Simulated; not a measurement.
# TiPO4 (Cmcm): energies of magnetic orders, part 3 of 3

Aim: compare the state of TiPO4 (Cmcm) with parallel moments with one other state at the same geometry.

DFT PBE+U (U_eff = 3 eV on Ti 3d), scalar-relativistic, plane waves, PAW.

## (5) Relaxing the chosen order

The input, input.yaml:

```yaml
crystal:
  lattice:
    - [2.654405276, -4.0176905251, 0.0]
    - [2.654405276, 4.0176905251, 0.0]
    - [0.0, 0.0, 6.6529362421]
  atoms:
    - { symbol: Ti, position: [0.0, 0.0, 0.0], spin: 0.77 }
    - { symbol: Ti, position: [0.0, 0.0, 0.5], spin: -0.77 }
    - { symbol: P, position: [0.6532023851, 0.3467976149, 0.25] }
    - { symbol: P, position: [0.3467976149, 0.6532023851, 0.75] }
    - { symbol: O, position: [0.7853136603, 0.701761617, 0.25] }
    - { symbol: O, position: [0.2146863397, 0.298238383, 0.75] }
    - { symbol: O, position: [0.701761617, 0.7853136603, 0.75] }
    - { symbol: O, position: [0.298238383, 0.2146863397, 0.25] }
    - { symbol: O, position: [0.7601392601, 0.2398607399, 0.0589331248] }
    - { symbol: O, position: [0.2398607399, 0.7601392601, 0.5589331248] }
    - { symbol: O, position: [0.2398607399, 0.7601392601, 0.9410668752] }
    - { symbol: O, position: [0.7601392601, 0.2398607399, 0.4410668752] }
basis:
  ecutwfc: 420
  ecutrho_ratio: 4
kpoints:
  mp_grid: { grid: [4, 4, 4] }
hamiltonian:
  xc: pbe
  hubbard: { sites: [{ species: Ti, l: d, u_eff: 3.0 }] }
scf:
  occupations: { method: gaussian, width: 0.05 }
  lower_state_search: "off"
output:
  forces: true
  stress: true
  eigenvalues: true
  populations: true
magnetization:
  spin_polarized: true
relax:
  f_tol: 0.01
  max_steps: 30
  cell: { stress_tol: 0.05 }
checkpoint:
  read: start.run
  write: ck
  compress: false
  write_wavefunctions: false
  write_every: 100000
```

It reads its starting density from start.run, saved by an earlier run on this cell.

Launch:

```
$ dft run input.yaml --threads 8 --pin off --max-ram 22528MiB --backend cpu --events-out ev --progress --plain --runs-dir out
```

The program printed:

```text
Warning: checkpoint.read: spin seed differs: saved e7bad34ac1ea…, current 42fd82185db5…; the loaded state replaces the seed-built initial guess (but the starting_ns of a DFT+U solve that opens without the state's occupation matrices), so the run may converge into the producing seed's basin, or, where the symmetry group that follows from this deck's starting moments and starting_ns does not hold the saved magnetisation, lose that magnetisation at its first build. Where atoms have moved since the state was saved, this difference can also decide whether moments are moved with them. A self-consistent run of this deck without the state starts from its starting moments and, under a DFT+U term, its starting_ns
Warning: RAYON_NUM_THREADS=8 ignored (pool sized by the plan → 8); use --threads N
Ti: projections on atomic orbitals take those of the free atom [Ne] 3s2 3p6 3d2 4s2, of charge +0.00 (hamiltonian.pseudopotentials.projection_atoms); the dataset's partial waves leave at most 4.1e-7 of an orbital's norm unspanned inside its sphere
P: projections on atomic orbitals take those of the free atom [Ne] 3s2 3p3, of charge +0.00 (hamiltonian.pseudopotentials.projection_atoms); the dataset's partial waves leave at most 1.0e-7 of an orbital's norm unspanned inside its sphere
O: projections on atomic orbitals take those of the free atom [He] 2s2 2p4, of charge +0.00 (hamiltonian.pseudopotentials.projection_atoms); the dataset's partial waves leave at most 1.9e-8 of an orbital's norm unspanned inside its sphere
Engine: dft, x86_64-unknown-linux-gnu
Pseudopotentials: kind: paw
Pseudopotential: Ti, paw, valence charge 12, recommended cutoff 420 eV (normal), Ti.paw
Pseudopotential: P, paw, valence charge 5, recommended cutoff 420 eV (normal), P.paw
Pseudopotential: O, paw, valence charge 6, recommended cutoff 420 eV (normal), O.paw
Functional definition: PBE
  parameter kappa = 0.804
  parameter beta = 0.06672455060314922
  exchange = pbe_x(kappa = kappa, mu = beta*pi^2/3)
  correlation = pbe_c(beta = beta)
Crystal: 12 atoms, lattice volume = 141.902 Å³
Basis set: ecut = 420 eV, 2759 PW (Γ), exchange–correlation on 72×72×90 points (8 copies of the dense FFT grid, shifted against one another)
Bands: 54, of which v1, the nominal top of the filled ones, is band 41 counted from 1 (40 counted from 0)
Symmetry: 4 space group operations
Space group: C2/m (ITA 12), of the structure as read, at distance tolerance 5.2e-5 Å
Magnetic group: BNS 63.463 (UNI 561), of the structure as read, at distance tolerance 5.2e-5 Å
k-points: 24 of 64
Non-local potential: Ti, projectors of the file, l = 0: 3, l = 1: 2, l = 2: 3, l = 3: 1
Non-local potential: P, projectors of the file, l = 0: 2, l = 1: 2, l = 2: 2
Non-local potential: O, projectors of the file, l = 0: 2, l = 1: 2, l = 2: 1
PAW form: soft (Blöchl's): semilocal exchange-correlation on the pseudo side does not see the compensation charge
PAW one-centre angular grid: Ti, 590 points (default); XC on 64 Gauss nodes
PAW one-centre angular grid: P, 110 points (default); XC on 64 Gauss nodes
PAW one-centre angular grid: O, 110 points (default); XC on 64 Gauss nodes
Initial density: read from a saved state, or passed on in memory by an earlier SCF of this step, an earlier step, the calling program or the single point that the run made first
Starting moments: Σ|m| = 1.54 μB on 2 of 12 sites; this step starts from the density that it was given
Initial wavefunctions: pseudopotential atomic-orbital guess
Functional: x = pbe(κ = 0.804, μ = 0.2195149727645171), c = pbe(β = 0.06672455060314922)
iter 1 solved again at ethr=4.78e-7 eV; its pass at ethr=3.10e-3 eV (dr2=3.92e-4 eV) is discarded
SCF iter   1: F=—  HF=-11057.016882 eV  |F-HF|=—  |Δ(HF+E_count)|=         —  Δρ=4.36e-6 (↑4.32e-6 ↓4.36e-6)  dr2=5.76e-8  dr2_m=1.54e-9  M=0.000 μB ∫|m|=2.153 μB  β_m=0.30  ethr=4.78e-7  ⟨swp⟩=3.8  Hψ=20086  notcnv=0
eigensolver tolerance schedule: the retry pair's looser diagonalisation over-reported the residual by 6808.90 of it (diagonalisation noise at an unbounded share of the residual, at the tolerance the schedule requests for it); recorded, not acted on — ethr = c·dr2/N_el stays at c = 1.0e-1
preconditioner: auto → Resta (q_TF=auto, 2.490 Å⁻¹)  ε∞=4.8  [insulator: Δε(μ)=2.700 eV  Ē_g=13.038 eV  σ=0.050 eV  W_gap=1.00  n_scr=36 (ndim 8)  ℏωp=25.3 eV  f_vac=0.089  D(μ)=0.00/eV (n_scr^D=0)  ε∞_Penn≈4.8]
spin=Collinear: Resta preconditioning applied to the charge; magnetization (m = ρ↑ − ρ↓) channel mixes plain (no charge-response kernel on spin).
SCF iter   2: F=—  HF=-11057.016881 eV  |F-HF|=—  |Δ(HF+E_count)|=   9.21e-7  Δρ=3.05e-6 (↑3.04e-6 ↓3.05e-6)  dr2=1.94e-8  dr2_m=9.52e-10  M=0.000 μB ∫|m|=2.153 μB  β_m=0.37  ethr=7.02e-11  ⟨swp⟩=10.8  Hψ=11732  notcnv=0
SCF iter   3: F=-11057.016881 eV  HF=-11057.016881 eV  |F-HF|=1.90e-8  |Δ(HF+E_count)|=   1.98e-8  Δρ=2.01e-6 (↑2.01e-6 ↓2.01e-6)  dr2=1.01e-8  dr2_m=5.43e-10  M=0.000 μB ∫|m|=2.153 μB  ethr=2.37e-11  ⟨swp⟩=1.5  Hψ=5563  notcnv=0
SCF 1 converged in 3 iterations: F = -11057.016881 eV  dr2 = 1.01e-8
relax step   1: F+E_penalty+E_count = -11057.01688133 eV  Δ(F+E_penalty+E_count) = +0.000e0 eV  max|allowed force component| = 3.472e-2 eV/Å  Δτ_max = 0.0000 Å  P = -0.087 GPa  Ω = 141.902 Å³  (3 SCF iters, dr2 threshold 1.00e-7 eV, accepted)
[... from here on, the SCF cycles and remarks between the steps are left out ...]
relax step   2: F+E_penalty+E_count = -11057.02103219 eV  Δ(F+E_penalty+E_count) = -4.151e-3 eV  max|allowed force component| = 1.799e-2 eV/Å  Δτ_max = 0.0075 Å  P = -0.086 GPa  Ω = 141.715 Å³  energy of the carried Pulay correction = +7.777e-4 eV  (8 SCF iters, dr2 threshold 1.09e-6 eV, accepted)
relax step   3: F+E_penalty+E_count = -11057.02247670 eV  Δ(F+E_penalty+E_count) = -1.445e-3 eV  max|allowed force component| = 3.885e-2 eV/Å  Δτ_max = 0.0027 Å  P = +0.034 GPa  Ω = 141.458 Å³  energy of the carried Pulay correction = +1.848e-3 eV  (10 SCF iters, dr2 threshold 1.11e-7 eV, accepted)
relax step   4: F+E_penalty+E_count = -11057.02279418 eV  Δ(F+E_penalty+E_count) = -3.175e-4 eV  max|allowed force component| = 4.294e-2 eV/Å  Δτ_max = 0.0012 Å  P = +0.015 GPa  Ω = 141.405 Å³  energy of the carried Pulay correction = +2.069e-3 eV  (7 SCF iters, dr2 threshold 9.43e-8 eV, accepted)
relax step   5: F+E_penalty+E_count = -11057.02294951 eV  Δ(F+E_penalty+E_count) = -1.553e-4 eV  max|allowed force component| = 2.320e-2 eV/Å  Δτ_max = 0.0006 Å  P = +0.020 GPa  Ω = 141.377 Å³  energy of the carried Pulay correction = +2.187e-3 eV  (7 SCF iters, dr2 threshold 1.15e-7 eV, accepted)
relax step   6: F+E_penalty+E_count = -11057.02289552 eV  Δ(F+E_penalty+E_count) = +5.399e-5 eV  max|allowed force component| = 3.191e-3 eV/Å  Δτ_max = 0.0003 Å  P = +0.002 GPa  Ω = 141.393 Å³  energy of the carried Pulay correction = +2.122e-3 eV  (4 SCF iters, dr2 threshold 3.36e-8 eV, accepted)
relax step   7: F+E_penalty+E_count = -11057.02126487 eV  Δ(F+E_penalty+E_count) = +1.631e-3 eV  max|allowed force component| = 3.118e-3 eV/Å  Δτ_max = 0.0000 Å  P = -0.022 GPa  Ω = 141.393 Å³  stress off target by 7.74e-2 GPa  SCF on the basis re-selected at this cell (its energy is not comparable with the rows above)  (10 SCF iters)
relax step   8: F+E_penalty+E_count = -11057.02158462 eV  Δ(F+E_penalty+E_count) = -3.198e-4 eV  max|allowed force component| = 1.615e-3 eV/Å  Δτ_max = 0.0012 Å  P = +0.002 GPa  Ω = 141.326 Å³  energy of the carried Pulay correction = +2.750e-4 eV  (9 SCF iters, dr2 threshold 1.50e-8 eV, accepted)
relax step   9: F+E_penalty+E_count = -11057.02123737 eV  Δ(F+E_penalty+E_count) = +3.472e-4 eV  max|allowed force component| = 1.629e-3 eV/Å  Δτ_max = 0.0000 Å  P = +0.000 GPa  Ω = 141.326 Å³  stress off target by 6.78e-3 GPa  SCF on the basis re-selected at this cell (its energy is not comparable with the rows above)  (5 SCF iters)
basis re-selected at this cell: Δ(F+E_penalty+E_count) = +3.472e-4 eV, ΔP = -0.002 GPa vs the last step (what re-selecting the basis moved, of the pressure what is left beyond the Pulay correction that the steps carried, after the strain that the cell walked since its last selection, with what the two solves' SCF thresholds leave and, on support functions, any second-order correction that the steps lacked; it is no measure of the basis error at this ecutwfc). This SCF's stress stands 6.78e-3 GPa from its target on what of the cell is left free (relax.cell.stress_tol is 5.00e-2 GPa) and its largest allowed force component is 1.63e-3 eV/Å (relax.f_tol is 1.00e-2 eV/Å): within both
SCF converged after 5 iterations
Magnetization: 0.0000 μB (41.0000 up, 41.0000 down)
Absolute magnetization: 2.1210 μB (∫|ρ↑−ρ↓|, with the PAW one-centre terms)
Spin contamination: 0.9898 ħ² per cell (⟨S²⟩ above its minimum at these occupations)
Per-site moments (μB) at R_I (Å): [(0.7016958106145962, 0.8123202327273249), (-0.7016957612204314, 0.8123201973174438), (1.257075994335783e-9, 0.6326885901255909), (1.2570759325038067e-9, 0.6326885901255899), (-3.5686109960992454e-9, 0.6489884034854684), (-3.568610939794566e-9, 0.6489884034854682), (-3.568610939907293e-9, 0.6489884034854684), (-3.56861099563761e-9, 0.6489884034854683), (-0.008089005827276561, 0.6326885901255909), (0.008088993692599158, 0.6326886007120384), (-0.008089005827276475, 0.6326885901255899), (0.008088993692599166, 0.6326886007120375)]
Free energy (F): -11057.021237 eV
Harris-Foulkes:  -11057.021237 eV  (|F-HF|=1.06e-10)
Internal energy: -11057.021237 eV  (E = F + TS)
E sigma→0 (E₀):  -11057.021237 eV
Fermi energy:    8.008304 eV
--- Per-component energies (eV) ---
  E_band       = -600.337272
  E_kinetic    = 2112.486980
  E_local      = -5602.729068  (includes V_loc(G=0)·N_el)
  E_nonlocal   = 458.362613
  E_hartree    = 2099.216269
  E_xc         = -912.896260
  E_vxc        = -1124.581568  (∫ρ·V_xc dr)
  E_hubbard    = 3.039970  (on-site DFT+U / exact-exchange correction)
  E_vhub       = -0.455983  (the Hubbard potential's part of the band-sum identity)
  E_paw        = -4499.398514  (= ΣΔE_a)
  E_vpaw       = -641.873541  (= ΣTr[D̂ρ^β])
  E_aug_tail   = 0.020354  (compensation charges beyond the density's cutoff)
  E_ewald      = -4715.123582
  E_smearing   = -0.000000  (= −TS)
  E_closure    = 0.000000  (closes the sum)
  Σ components = -11057.021237   (vs F -11057.021237, Δ=0.00e0)
--- Forces (eV/Å), atoms counted from 1 ---
  atom   1  Ti     0.00000000     0.00000000     0.00000000
  atom   2  Ti     0.00000000     0.00000000     0.00000000
  atom   3  P      0.00000000     0.00040074     0.00000035
  atom   4  P      0.00000000    -0.00040074    -0.00000035
  atom   5  O      0.00032872     0.00040046     0.00000026
  atom   6  O     -0.00032872    -0.00040046    -0.00000026
  atom   7  O      0.00032872    -0.00040046    -0.00000026
  atom   8  O     -0.00032872     0.00040046     0.00000026
  atom   9  O      0.00000000     0.00057967    -0.00162856
  atom  10  O      0.00000000    -0.00058213    -0.00162708
  atom  11  O      0.00000000    -0.00057967     0.00162856
  atom  12  O      0.00000000     0.00058213     0.00162708
  max |Σ_I F_I| component: 2.17e-19 eV/Å
--- Stress (GPa, compression-positive) ---
       -0.005991       0.000000       0.000000
        0.000000       0.006777       0.000002
        0.000000       0.000002      -0.000092
  P = ⅓ Tr σ = 0.0002 GPa (0.002 kbar)
--- Band table (eV; the first three rows and the last of 48) ---
  k-point 0 ↑: bands = ["-50.9012", "-50.0304", "-27.3470", "-27.0741", "-27.0375", "-27.0179", "-25.8652", "-25.8426", "-14.8159", "-14.3871", "-12.2565", "-12.1599", "-12.1042", "-12.0501", "-11.9018", "-11.7108", "-2.8816", "-2.0112", "-0.0623", "0.0019", "0.1270", "0.2961", "0.5526", "0.7217", "1.9684", "2.1336", "2.4444", "2.7167", "2.8536", "3.0084", "3.0846", "3.8744", "3.9322", "4.1200", "4.2503", "4.6377", "4.6712", "5.3882", "5.4093", "5.5279", "6.3208", "9.6252", "9.7052", "10.1391", "10.2925", "10.5032", "11.2170", "11.2890", "11.2929", "11.6528", "12.1651", "14.3682", "14.5503", "15.5375"]
[... 3 lines left out ...]
Occupation matrices written to <dir>
--- Relaxed structure (7 steps of the walk, 7 accepted, 2 SCFs on fresh bases) ---
  F+E_penalty+E_count = -11057.02123737 eV   max|allowed force component| = 1.629e-3 eV/Å   (the final SCF, on the basis selected at the relaxed cell)
  cell:  # Å, volume = 141.3261 Å³
    - [2.6660326482628225, -4.023777491567924, -2.1348040154445867e-8]
    - [2.6660326482628225, 4.023777491567924, 2.1348040154445867e-8]
    - [0.0, 3.535044552436849e-8, 6.587079608071231]
  atoms:
    - { symbol: Ti, position: [1.2346353681363e-20, 1.403296033652984e-20, 5.432198821850706e-21] }
    - { symbol: Ti, position: [1.2346497822966491e-20, 1.4033119091962115e-20, 0.5] }
    - { symbol: P, position: [0.6530809899538446, 0.3469190100461554, 0.2500000035032362] }
    - { symbol: P, position: [0.3469190100461554, 0.6530809899538446, 0.7499999964967641] }
    - { symbol: O, position: [0.7835354851823018, 0.7007799994120496, 0.24999999991203514] }
    - { symbol: O, position: [0.2164645148176985, 0.29922000058795045, 0.750000000087965] }
    - { symbol: O, position: [0.7007799994120496, 0.7835354851823018, 0.750000000087965] }
    - { symbol: O, position: [0.29922000058795045, 0.2164645148176985, 0.24999999991203514] }
    - { symbol: O, position: [0.7597978389474683, 0.2402021610525316, 0.057075288054067745] }
    - { symbol: O, position: [0.24020215234552125, 0.7597978476544787, 0.5570752807511895] }
    - { symbol: O, position: [0.2402021610525316, 0.7597978389474684, 0.9429247119459321] }
    - { symbol: O, position: [0.7597978476544787, 0.2402021523455213, 0.44292471924881044] }
--- Löwdin populations: 12 sites ---
  site symbol       q [e]    m [muB]
     0     Ti     10.5522     1.0052
     1     Ti     10.5522    -1.0052
     2      P      2.8397     0.0000
     3      P      2.8397     0.0000
     4      O      6.7989    -0.0000
     5      O      6.7989    -0.0000
     6      O      6.7989    -0.0000
     7      O      6.7989    -0.0000
     8      O      6.7805    -0.0117
     9      O      6.7805     0.0117
    10      O      6.7805    -0.0117
    11      O      6.7805     0.0117
  spilling = 0.010957 (of n_electrons = 82.000000)
```

Wall time 30 s (8 threads of Intel Xeon Platinum 8375C at 2.90GHz (Ice Lake), shared host); peak memory 1 GiB.

How the relaxation went:

| step | energy from step 1 (meV/atom) | largest force component (eV/Å) | pressure (GPa) | volume (Å³/atom) |
| --- | --- | --- | --- | --- |
| 1 | 0.0 | 0.035 | -0.09 | 11.825 |
| 2 | -0.3 | 0.018 | -0.09 | 11.810 |
| 3 | -0.5 | 0.039 | 0.03 | 11.788 |
| 4 | -0.5 | 0.043 | 0.02 | 11.784 |
| 5 | -0.5 | 0.023 | 0.02 | 11.781 |
| 6 | -0.5 | 0.003 | 0.00 | 11.783 |
| 7 | -0.4 | 0.003 | -0.02 | 11.783 |
| 8 | -0.4 | 0.002 | 0.00 | 11.777 |
| 9 | -0.4 | 0.002 | 0.00 | 11.777 |

Step 1 is the start. Step 7 repeats a cell on a basis chosen anew, so the energy can jump there without a move. Step 9 repeats the geometry before it on a plane-wave basis chosen anew for the final cell, which leaves the energy as it was. The run keeps the 4 symmetry operations that it found, so it can't reach a distortion that breaks them.

This gives: volume 11.777 Å³/atom, pressure 0.00 GPa, mesh gap 2.69 eV, moments in the atoms' spheres Ti 0.70, -0.70 μB.

## (6) What came out

This closing draws on all 3 parts.

| quantity | value |
| --- | --- |
| orders tried | 2 |
| lowest | antiferromagnetic, in the cell as typed |
| largest moment there | 0.70 μB |
| next above it | ferromagnetic, 1.7 meV/atom |
| volume in the chosen order | 11.78 Å³/atom at 0.00 GPa |

**Reading.** Of the orders that kept their pattern, the lowest is: antiferromagnetic, in the cell as typed. The next lies 1.7 meV/atom higher, too close to settle here. Only these orders were tried, at zero temperature; the one found in experiment may not be among them. With a Hubbard U or exact exchange the result depends on the state in which the open shell ends, and a lower one can't be excluded.
